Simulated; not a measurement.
**TaN: response to strain**

Aim: deform TaN (equal xx and yy strain of -2 %) and compute stress, forces and field gradients with LAPW, PAW and all-electron datasets made for the crystal.

Method: DFT PBEsol, scalar-relativistic.

## (1) The structure to begin with

The structure is cubic, space group Fm-3m (No. 225). The conventional cell has a = 4.358 Å, b = 4.358 Å, c = 4.358 Å, α = 90.00°, β = 90.00°, γ = 90.00°. Ta (site symmetry m-3m) has 6 N at 2.18 Å as nearest neighbours. N (site symmetry m-3m) is surrounded by 6 Ta at 2.18 Å.

Structure file:

```xyz
2
Lattice="0.0000 2.1790 2.1790 2.1790 0.0000 2.1790 2.1790 2.1790 0.0000" Properties=species:S:1:pos:R:3 pbc="T T T"
Ta    2.1790    2.1790    2.1790
N     0.0000    0.0000    0.0000
```

Atoms are numbered in the order of the input: Ta1, N2.

## (2) After the deformation

Space group Fm-3m before, I4/mmm after.

## (3) All-electron LAPW

Contents of input.yaml:

```yaml
crystal:
  lattice:
    - [0.0, 2.13542, 2.179]
    - [2.13542, 0.0, 2.179]
    - [2.13542, 2.13542, 0.0]
  atoms:
    - { symbol: Ta, position: [0.5, 0.5, 0.5] }
    - { symbol: "N", position: [0.0, 0.0, 0.0] }
kpoints:
  mp_grid: { grid: [9, 9, 9] }
  band_path:
    path:
      - [0.0, 0.0, 0.0]
      - [0.0, 0.5, 0.5]
      - [0.25, 0.75, 0.5]
      - [0.0, 0.5, 0.0]
      - [0.0, 0.0, 0.0]
      - [0.5, 0.5, 0.0]
      - [0.37005, 0.62995, 0.0]
      - [-0.37005, 0.37005, 0.0]
      - [0.0, 0.0, 0.0]
    npoints: 5
scf:
  occupations: { method: fermi_dirac, width: 0.02 }
hamiltonian:
  xc: pbesol
  pseudopotentials: { kind: all_electron, lapw: { basis_error: 0.0005 } }
output:
  forces: true
  stress: true
  eigenvalues: true
```

Started as:

```console
$ dft run input.yaml --threads 1 --pin off --max-ram 3072MiB --backend cpu --events-out ev --progress --plain --runs-dir out
```

Output, shortened:

```text
LAPW: plane waves up to 10.436 Å⁻¹, error target 5.0e-4 eV per atom; small_component_spin mean_spin; N in spheres of 0.901 Å, 7 of its electrons in bands, Dirac shells []; Ta in spheres of 1.234 Å, 45 of its electrons in bands, Dirac shells []
[...]
Pseudopotentials: kind: all_electron
Pseudopotential: Ta, LAPW, valence charge 45, Koelling and Harmon's equation, gaussian nucleus
Pseudopotential: N, LAPW, valence charge 7, Koelling and Harmon's equation, gaussian nucleus
Functional definition: PBEsol
[...]
Crystal: 2 atoms, lattice volume = 19.873 Å³
Basis set: ecut = 414.97003189058876 eV, 363 PW (Γ), exchange–correlation at level 2
Bands: 32, of which v1, the nominal top of the filled ones, is band 26 counted from 1 (25 counted from 0)
Symmetry: 16 space group operations
Space group: I4/mmm (ITA 139), of the structure as read, at distance tolerance 2.7e-5 Å
k-points: 75 of 729
[...]
SCF iter   1: F=—  HF=-425931.699042 eV  |F-HF|=—  |Δ(HF+E_count)|=         —  Δρ=1.31e-1  dr2=3.98e0  ethr=7.66e-3  ⟨swp⟩=2.0  Hψ=15143  notcnv=0
[...]
the basis was enlarged: its passes take 577.9 KiB over the memory plan, 1 of 1 planned eigensolver slots
[...]
SCF iter   8: F=-425929.986211 eV  HF=-425929.986211 eV  |F-HF|=2.33e-10  |Δ(HF+E_count)|=   9.24e-8  Δρ=2.70e-6  dr2=1.06e-9  ethr=2.91e-10  ⟨swp⟩=2.0  Hψ=7138  notcnv=0
[...]
NSCF: frozen V_eff on 41 k-points
SCF converged after 8 iterations
Free energy (F): -425929.986211 eV
[...]
E sigma→0 (E₀):  -425929.985361 eV
Entropy (-TS):   -0.001701 eV (-0.850 meV/atom)
Fermi energy:    28.679235 eV
[...]
--- Forces (eV/Å), atoms counted from 1 ---
  atom   1  Ta    -0.00000000     0.00000000     0.00000000
  atom   2  N      0.00000000    -0.00000000     0.00000000
[...]
--- Stress (GPa, compression-positive) ---
       27.012213       0.000000       0.000000
        0.000000      27.012213       0.000000
        0.000000       0.000000       9.421243
  P = ⅓ Tr σ = 21.1486 GPa (211.486 kbar)
--- Band table (eV; the first three rows and the last of 75) ---
[...]
```

Wall time 28 s (1 thread of Arm Neoverse V2, shared host); peak memory 0.45 GiB.

Result: pressure 21.15 GPa; no gap.

## (4) PAW with frozen cores

Contents of input.yaml:

```yaml
crystal:
  lattice:
    - [0.0, 2.13542, 2.179]
    - [2.13542, 0.0, 2.179]
    - [2.13542, 2.13542, 0.0]
  atoms:
    - { symbol: Ta, position: [0.5, 0.5, 0.5] }
    - { symbol: "N", position: [0.0, 0.0, 0.0] }
kpoints:
  mp_grid: { grid: [9, 9, 9] }
scf:
  occupations: { method: fermi_dirac, width: 0.02 }
hamiltonian:
  xc: pbesol
  pseudopotentials: { kind: paw }
output:
  forces: true
  stress: true
  eigenvalues: true
  efg: { contact_densities: true }
```

Started as:

```console
$ dft run input.yaml --threads 1 --pin off --max-ram 3072MiB --backend cpu --events-out ev --progress --plain --runs-dir out
```

Output, shortened:

```text
Ta: output.efg is read without spin–orbit coupling, which moves field gradients at and beside such atoms by some per cent and up to a factor of two; PAW files take it under magnetization.noncollinear and magnetization.spin_orbit
[...]
Pseudopotentials: kind: paw
Pseudopotential: Ta, paw, valence charge 13, recommended cutoff 420 eV (normal)
Pseudopotential: N, paw, valence charge 5, recommended cutoff 420 eV (normal)
[... 1 set-up line as earlier in the session ...]
[...]
Crystal: 2 atoms, lattice volume = 19.873 Å³
Basis set: ecut = 420 eV, 371 PW (Γ), exchange–correlation on 48×48×48 points (8 copies of the dense FFT grid, shifted against one another)
Bands: 13, of which v1, the nominal top of the filled ones, is band 9 counted from 1 (8 counted from 0)
[... 2 set-up lines as earlier in the session ...]
k-points: 75 of 729
[...]
--- Forces (eV/Å), atoms counted from 1 ---
  atom   1  Ta     0.00000000     0.00000000    -0.00000000
  atom   2  N     -0.00000000     0.00000000    -0.00000000
[...]
--- Stress (GPa, compression-positive) ---
       27.296642       0.000000       0.000000
        0.000000      27.296642      -0.000000
        0.000000       0.000000       9.480819
  P = ⅓ Tr σ = 21.3580 GPa (213.580 kbar)
--- PAW observables at the nuclei: V_zz in 10²¹ V/m², potentials from the cell's mean, atoms counted from 1 ---
  atom   1  Ta V_zz =   +10.391040   η = 0.0000   by run symmetry: allowed
            electrostatic potential = -14503.914657 V   contact ρ = 8144109.471453 e/Å³
  atom   2  N  V_zz =    +0.651282   η = 0.0000   by run symmetry: allowed
            electrostatic potential = -531.777240 V   contact ρ = 1403.469132 e/Å³
--- Band table (eV; the first three rows and the last of 75) ---
  k-point 0: bands = ["-46.1431", "-12.3738", "-12.3678", "-12.3678", "3.8075", "19.0904", "19.2018", "19.2018", "20.6614", "20.9287", "20.9287", "22.9836", "23.3660"]
[...]
```

It took 2.9 s on 1 thread of Arm Neoverse V2, shared host; peak memory 0.34 GiB.

Result: pressure 21.36 GPa; no gap; Vzz Ta1 10.39 (η = 0.00), N2 0.65 (η = 0.00) (10²¹ V/m²).

## (5) All-electron PAW on datasets made for the crystal

Changes to input.yaml since step 4:

```diff
@@ -14,3 +14,3 @@
   xc: pbesol
-  pseudopotentials: { kind: paw }
+  pseudopotentials: { kind: all_electron, datasets: crystal }
 output:
```

Started as:

```console
$ dft run input.yaml --threads 1 --pin off --max-ram 3072MiB --backend cpu --events-out ev --progress --plain --runs-dir out
```

Output, shortened:

```text
[...]
band count auto-derived: 22 (N_el = 32.0; filled up to band 16; 20 by the electrons, moments and atoms)
Ta: output.efg is read without spin–orbit coupling, which moves field gradients at and beside such atoms by some per cent and up to a factor of two; PAW files take it under magnetization.noncollinear and magnetization.spin_orbit
[...]
[... 1 set-up line as earlier in the session ...]
Pseudopotential: Ta, paw, valence charge 27, recommended cutoff 500 eV (normal), Koelling and Harmon's equation, gaussian nucleus
Pseudopotential: N, paw, valence charge 5, recommended cutoff 500 eV (normal), Koelling and Harmon's equation, gaussian nucleus
[... 1 set-up line as earlier in the session ...]
[...]
Crystal: 2 atoms, lattice volume = 19.873 Å³
Basis set: ecut = 500 eV, 531 PW (Γ), exchange–correlation on 48×48×48 points (8 copies of the dense FFT grid, shifted against one another)
[...]
  atom   1  Ta     0.00000000     0.00000000    -0.00000000
  atom   2  N     -0.00000000    -0.00000000     0.00000000
[...]
--- Stress (GPa, compression-positive) ---
       27.013753       0.000000       0.000000
        0.000000      27.013753       0.000000
        0.000000       0.000000       9.423442
  P = ⅓ Tr σ = 21.1503 GPa (211.503 kbar)
--- PAW observables at the nuclei: V_zz in 10²¹ V/m², potentials from the cell's mean, atoms counted from 1 ---
  atom   1  Ta V_zz =    +9.701026   η = 0.0000   by run symmetry: allowed
            electrostatic potential = -14500.813152 V   contact ρ = 8140128.515966 e/Å³
  atom   2  N  V_zz =    +0.649760   η = 0.0000   by run symmetry: allowed
            electrostatic potential = -530.970870 V   contact ρ = 1403.724540 e/Å³
--- Band table (eV; the first three rows and the last of 75) ---
  k-point 0: bands = ["-40.5248", "-6.7509", "-6.7453", "-6.7453", "7.7383", "7.7448", "7.7448", "7.7875", "7.8341", "7.8353", "7.8353", "9.4546", "24.7561", "24.8662", "24.8662", "26.3060", "26.5736", "26.5736", "28.6225", "29.0029"]
[...]
```

Run time: 15 s. Hardware: 1 thread of Arm Neoverse V2, shared host; peak memory 0.58 GiB.

This run gives: pressure 21.15 GPa; no gap; Vzz Ta1 9.70 (η = 0.00), N2 0.65 (η = 0.00) (10²¹ V/m²).

## (6) Side by side

Stress (GPa, compression positive):

```
          method     xx     yy    zz    yz    xz    xy
            LAPW  27.01  27.01  9.42  0.00  0.00  0.00
             PAW  27.30  27.30  9.48  0.00  0.00  0.00
crystal datasets  27.01  27.01  9.42  0.00  0.00  0.00
```

| method | pressure (GPa) | Vzz Ta1 (10²¹ V/m²) | Vzz N2 (10²¹ V/m²) | SCF cycles, all passes |
| --- | --- | --- | --- | --- |
| LAPW | 21.15 | – | – | 8 |
| PAW | 21.36 | 10.39 | 0.65 | 6 |
| crystal datasets | 21.15 | 9.70 | 0.65 | 10 |

## (7) Results

```
                                 quantity                                              value
                                 pressure  LAPW 21.15, PAW 21.36, crystal datasets 21.15 GPa
largest shear or deviatoric stress (LAPW)                                          11.73 GPa
```

What this shows: The largest part of the stress beyond the pressure is 11.73 GPa in size, in the zz component; the atoms are carried along and not relaxed. No run of the undeformed cell stands beside it, so the pressure holds what the given cell had before the change. PAW: stress within 0.28 GPa of LAPW. Crystal datasets: stress within 0.01 GPa of LAPW. Spin-orbit coupling is left out, though the cell holds Ta; in elements this heavy it can shift bands and gaps by tenths of an eV.
